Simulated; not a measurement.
# InSe: response to strain, part 2 of 2

Aim: deform InSe (equal xx and yy strain of -1 %) and compute stress, forces and field gradients with LAPW, PAW and all-electron datasets made for the crystal.

DFT PBEsol; a database cell (COD). «Crystal datasets» are all-electron PAW datasets made for this crystal.

## 5. All-electron PAW on datasets made for the crystal

A COD entry behind a cell of this session may itself be a prediction, so a difference from it is no test against experiment.

Input file input.yaml:

```yaml
crystal:
  lattice:
    - [1.9799996538, 1.1431533331, 8.31667]
    - [-1.9799996538, 1.1431533331, 8.31667]
    - [0.0, -2.2863066663, 8.31667]
  atoms:
    - { symbol: In, position: [0.0, 0.0, 0.0] }
    - { symbol: In, position: [0.1122, 0.1122, 0.1122] }
    - { symbol: Se, position: [0.6155, 0.6155, 0.6155] }
    - { symbol: Se, position: [0.83, 0.83, 0.83] }
kpoints:
  mp_grid: { grid: [7, 7, 7] }
scf:
  occupations: { method: fermi_dirac, width: 0.01 }
hamiltonian:
  xc: pbesol
  pseudopotentials: { kind: all_electron, datasets: crystal }
output:
  forces: true
  stress: true
  eigenvalues: true
  efg: { contact_densities: true }
```

Run with:

```sh
> dft run input.yaml --threads 1 --pin off --max-ram 6144MiB --backend cpu --events-out ev --progress --plain --runs-dir out
```

Standard output:

```text
basis.fft_grid_basis auto: the FFT boxes are laid along the combinations [[1, 0, -1], [0, 1, -1], [0, 0, 1]] of the cell's own vectors, 3.960, 3.960 and 8.625 Å long. The dense box has 24×24×45 points. Along the cell's own vectors, as sized, it would have 45×45×45, 3.52 times as many. Of the 6 symmetry operations that the crystal satisfies within crystal.symmetry.tolerance (time reversal apart; of a slab, those that keep its plane) the dense box along the cell's own vectors carries 6, and the one as laid loses 4 of those. basis.fft_grid_basis: typed keeps the cell's own vectors: state it where this run's energies or levels are differenced outside the engine with another run's, or held beside a run that keeps those vectors.
hamiltonian.pseudopotentials.datasets: crystal makes datasets for this crystal and solves the spheres of its atoms anew in each pass: cutoff 240.0 eV, the density's 960.0 eV; for an error of 0.50 meV an atom under PBE, 2.0 meV for the cell; an energy difference from a run of another recipe may be off by several times the error for the cell, under r2SCAN by more, where some 0.1 meV an atom stays at smaller errors; Se in spheres of 1.238 Å, 6 of its electrons in bands, 10 on its site; In in spheres of 1.376 Å, 13 of its electrons in bands, 8 on its site; only band paths and densities of states list, in semicore columns, the levels of the semicore shells that are solved separately: 3d of Se, 4s of In, 4p of In
In: output.efg is read without spin–orbit coupling, which moves field gradients at and beside such atoms by some per cent and up to a factor of two; PAW files take it under magnetization.noncollinear and magnetization.spin_orbit
Engine: dft
Pseudopotentials: kind: all_electron
Pseudopotential: In, paw, valence charge 21, recommended cutoff 240 eV (normal), Koelling and Harmon's equation, gaussian nucleus
Pseudopotential: Se, paw, valence charge 16, recommended cutoff 240 eV (normal), Koelling and Harmon's equation, gaussian nucleus
Functional definition: PBEsol
  exchange = pbesol_x
  correlation = pbesol_c
Crystal: 4 atoms, lattice volume = 112.946 Å³
Basis set: ecut = 240 eV, 915 PW (Γ), FFT grids on a1−a3, a2−a3, a3, exchange–correlation on 48×48×90 points (8 copies of the dense FFT grid, shifted against one another)
Bands: 23, of which v1, the nominal top of the filled ones, is band 19 counted from 1 (18 counted from 0)
Symmetry: 6 space group operations
Space group: R3m (ITA 160), of the structure as read, at distance tolerance 4.8e-5 Å
k-points: 44 of 343 (time reversal used)
Non-local potential: In, projectors of the file, l = 0: 1, l = 1: 1, l = 2: 2
Non-local potential: Se, projectors of the file, l = 0: 1, l = 1: 1
PAW form: soft (Blöchl's): semilocal exchange-correlation on the pseudo side does not see the compensation charge
PAW one-centre angular grid: In, 590 points (default); XC on its mesh's 1869 points in the sphere
PAW one-centre angular grid: Se, 110 points (default); XC on its mesh's 1869 points in the sphere
Initial density: superposition of atomic densities (neutral atoms: chi_scale 0, normalization atom)
Initial wavefunctions: pseudopotential atomic-orbital guess
Functional: x = pbesol(κ = 0.804, μ = 0.12345679012345678), c = pbesol(β = 0.046)
iter 1 solved again at ethr=4.40e-3 eV; its pass at ethr=1.00e-1 eV (dr2=1.67e0 eV) is discarded
SCF iter   1: F=—  HF=-452111.028597 eV  |F-HF|=—  |Δ(HF+E_count)|=         —  Δρ=2.77e-2  dr2=1.66e0  ethr=4.40e-3  ⟨swp⟩=3.3  Hψ=5087  notcnv=0
preconditioner: auto → Resta (q_TF=auto, 2.275 Å⁻¹)  ε∞=3.8  [insulator: Δε(μ)=0.873 eV  Ē_g=12.871 eV  σ=0.010 eV  W_gap=1.00  n_scr=30 (ndim 8)  ℏωp=21.5 eV  f_vac=0.003  D(μ)=0.00/eV (n_scr^D=0)  ε∞_Penn≈3.8]
SCF iter   2: F=—  HF=-452110.697710 eV  |F-HF|=—  |Δ(HF+E_count)|=   3.31e-1  Δρ=1.37e-2  dr2=2.48e-1  ethr=4.36e-3  ⟨swp⟩=3.0  Hψ=2343  notcnv=0  defer=1
SCF iter   3: F=—  HF=-452110.649246 eV  |F-HF|=—  |Δ(HF+E_count)|=   4.85e-2  Δρ=4.95e-3  dr2=3.34e-2  ethr=6.52e-4  ⟨swp⟩=3.1  Hψ=2460  notcnv=0  defer=5
iter 4 solved again at ethr=5.44e-6 eV; its pass at ethr=8.78e-5 eV (dr2=2.07e-3 eV) is discarded
SCF iter   4: F=—  HF=-452110.649098 eV  |F-HF|=—  |Δ(HF+E_count)|=   1.48e-4  Δρ=1.29e-3  dr2=2.11e-3  ethr=5.44e-6  ⟨swp⟩=2.4  Hψ=4839  notcnv=0  defer=13
SCF iter   5: F=—  HF=-452110.649571 eV  |F-HF|=—  |Δ(HF+E_count)|=   4.73e-4  Δρ=5.46e-4  dr2=4.24e-4  ethr=5.44e-6  ⟨swp⟩=3.3  Hψ=2158  notcnv=0  defer=13
SCF iter   6: F=—  HF=-452110.649925 eV  |F-HF|=—  |Δ(HF+E_count)|=   3.54e-4  Δρ=1.98e-4  dr2=6.31e-5  ethr=1.12e-6  ⟨swp⟩=3.1  Hψ=2544  notcnv=0  defer=6
SCF iter   7: F=—  HF=-452110.649921 eV  |F-HF|=—  |Δ(HF+E_count)|=   3.34e-6  Δρ=6.27e-5  dr2=5.06e-6  ethr=1.66e-7  ⟨swp⟩=3.1  Hψ=2735  notcnv=0  defer=4
SCF iter   8: F=—  HF=-452110.649920 eV  |F-HF|=—  |Δ(HF+E_count)|=   1.26e-6  Δρ=2.45e-5  dr2=1.25e-6  ethr=1.33e-8  ⟨swp⟩=3.1  Hψ=2624  notcnv=0  defer=6
SCF iter   9: F=—  HF=-452110.649922 eV  |F-HF|=—  |Δ(HF+E_count)|=   1.96e-6  Δρ=9.17e-6  dr2=1.34e-7  ethr=3.29e-9  ⟨swp⟩=3.0  Hψ=2403  notcnv=0  defer=2
SCF iter  10: F=-452110.649922 eV  HF=-452110.649922 eV  |F-HF|=5.01e-9  |Δ(HF+E_count)|=   1.27e-7  Δρ=2.08e-6  dr2=6.46e-9  ethr=3.53e-10  ⟨swp⟩=3.0  Hψ=2157  notcnv=0  defer=1
SCF 1 converged in 10 iterations: F = -452110.649919 eV  dr2 = 6.46e-9
  Residual-converged pass: ⟨swp⟩=3.1  Hψ=2511  notcnv=0  max |occ|·‖R‖ = 6.4e-6 eV (tolerance 6.7e-6 eV)  dr2=6.82e-9  dr2_onsite=2.62e-9  max |Δocc| = 6.1e-22
SCF converged after 10 iterations
Free energy (F): -452110.649919 eV
Harris-Foulkes:  -452110.649919 eV  (|F-HF|=5.01e-9)
Internal energy: -452110.649919 eV  (E = F + TS)
E sigma→0 (E₀):  -452110.649919 eV
Past the cutoff: the bands carry plane waves up to 1.75 times it, of which those up to 1.5 times it add -0.000302 eV an atom, each by itself; the spheres take 0.000477 eV an atom off the energy for waves past 1.75 times it
By the cutoff:   a pressure is off by up to 0.008 GPa (1.2 times the spheres' own share and the shells' term, over an atom's volume, and 0.004 GPa: a bound that held against runs at twice the plane waves)
Past the cutoffs: a stress includes 0.0025 GPa for waves and charges beyond them, in addition to the slope of what the spheres take
In the spheres:  the bands' charges fall short by 9.8e-7 e at most (sound up to 1e-3), those of shells solved beside the bands by 4.0e-8 e (sound up to 5e-4)
Fermi energy:    9.608598 eV
--- Per-component energies (eV) ---
  The terms above E_closure are by the made datasets' own strengths, without shells solved beside the bands.
--- Forces (eV/Å), atoms counted from 1 ---
  atom   1  In    -0.00000000    -0.00000000     0.32123533
  atom   2  In    -0.00000000     0.00000000    -0.31881394
  atom   3  Se    -0.00000000     0.00000000    -0.15907572
  atom   4  Se    -0.00000000    -0.00000000     0.15665466
  max |Σ_I F_I| component: 3.40e-7 eV/Å
--- Stress (GPa, compression-positive) ---
        1.838359       0.000000       0.000000
        0.000000       1.838359       0.000000
        0.000000       0.000000       0.501527
  P = ⅓ Tr σ = 1.3927 GPa (13.927 kbar)
  It holds what live shells' own plane waves past their cutoff add
--- PAW observables at the nuclei: V_zz in 10²¹ V/m², potentials from the cell's mean, atoms counted from 1 ---
  atom   1  In V_zz =   -10.485751   η = 0.0000   by run symmetry: allowed
            electrostatic potential = -7934.253700 V   contact ρ = 1131294.657779 e/Å³
  atom   2  In V_zz =   -10.490803   η = 0.0000   by run symmetry: allowed
            electrostatic potential = -7934.254881 V   contact ρ = 1131294.622431 e/Å³
  atom   3  Se V_zz =    -5.520659   η = 0.0000   by run symmetry: allowed
            electrostatic potential = -4708.509783 V   contact ρ = 262471.508521 e/Å³
  atom   4  Se V_zz =    -5.923245   η = 0.0000   by run symmetry: allowed
            electrostatic potential = -4708.508908 V   contact ρ = 262471.301371 e/Å³
--- Band table (eV; the first three rows and the last of 44) ---
  k-point 0: bands = ["-5.3983", "-5.2120", "-5.2120", "-5.1311", "-5.1311", "-5.1074", "-5.1074", "-4.9501", "-4.9336", "-4.9336", "-4.3566", "-3.8696", "2.8792", "5.8935", "7.7146", "8.0682", "8.0682", "8.2011", "8.2011", "11.1977"]
  k-point 1: bands = ["-5.4118", "-5.2935", "-5.2337", "-5.2076", "-5.1152", "-5.1136", "-5.0968", "-4.9770", "-4.9353", "-4.8672", "-4.1023", "-3.6662", "3.0416", "5.5060", "6.8326", "7.6026", "7.8035", "7.9816", "8.2120", "11.5626"]
  k-point 2: bands = ["-5.5065", "-5.3850", "-5.3305", "-5.2041", "-5.1276", "-5.0800", "-5.0660", "-4.9938", "-4.9382", "-4.8067", "-3.5521", "-3.2059", "3.2659", "4.5339", "5.5131", "7.2722", "7.3300", "7.5181", "8.2625", "11.0875"]
  k-point 43: bands = ["-5.4072", "-5.2821", "-5.2526", "-5.2079", "-5.1150", "-5.1135", "-5.0968", "-4.9826", "-4.9351", "-4.8672", "-3.9629", "-3.8156", "3.3599", "4.9559", "6.9370", "7.1375", "7.7285", "8.0678", "9.2266", "10.9134"]
```

Run time: 29 s. Hardware: 1 thread of Arm Neoverse V2, shared host; peak memory 0.82 GiB.

Result: pressure 1.39 GPa; gap on the k mesh 0.75 eV (an odd mesh misses the zone boundary); largest force 0.321 eV/Å; Vzz In1 -10.49 (η = 0.00), In2 -10.49 (η = 0.00), Se3 -5.52 (η = 0.00), Se4 -5.92 (η = 0.00) (10²¹ V/m²).

## 6. Side by side

Stress (GPa, compression positive):

```tsv
method	xx	yy	zz	yz	xz	xy
LAPW	1.84	1.84	0.50	0.00	0.00	0.00
PAW	1.83	1.83	0.49	0.00	0.00	0.00
crystal datasets	1.84	1.84	0.50	0.00	0.00	0.00
```

Forces (eV/Å):

```tsv
atom	LAPW x	LAPW y	LAPW z	PAW x	PAW y	PAW z	crystal datasets x	crystal datasets y	crystal datasets z
In1	0.000	0.000	0.321	0.000	0.000	0.321	0.000	0.000	0.321
In2	0.000	0.000	-0.319	0.000	0.000	-0.318	0.000	0.000	-0.319
Se3	0.000	0.000	-0.159	0.000	0.000	-0.158	0.000	0.000	-0.159
Se4	0.000	0.000	0.156	0.000	0.000	0.155	0.000	0.000	0.157
```

| method | pressure (GPa) | gap on the k mesh (eV) | largest force (eV/Å) | Vzz In1 (10²¹ V/m²) | Vzz In2 (10²¹ V/m²) | Vzz Se3 (10²¹ V/m²) | SCF cycles, all passes |
| --- | --- | --- | --- | --- | --- | --- | --- |
| LAPW | 1.40 | 0.75 | 0.321 | – | – | – | 10 |
| PAW | 1.38 | 0.75 | 0.321 | -10.46 | -10.47 | -5.43 | 7 |
| crystal datasets | 1.39 | 0.75 | 0.321 | -10.49 | -10.49 | -5.52 | 10 |

## 7. Results

The summary covers parts 1 to 2.

```
                                 quantity                                           value
                                 pressure  LAPW 1.40, PAW 1.38, crystal datasets 1.39 GPa
largest shear or deviatoric stress (LAPW)                                        0.89 GPa
```

In words: The largest part of the stress beyond the pressure is 0.89 GPa in size, in the zz component; the atoms are carried along and not relaxed. No run of the undeformed cell stands beside it, so the pressure holds what the given cell had before the change. PAW: stress within 0.01 GPa of LAPW, forces within 1 meV/Å. Crystal datasets: stress within 0.01 GPa of LAPW, forces within 1 meV/Å.
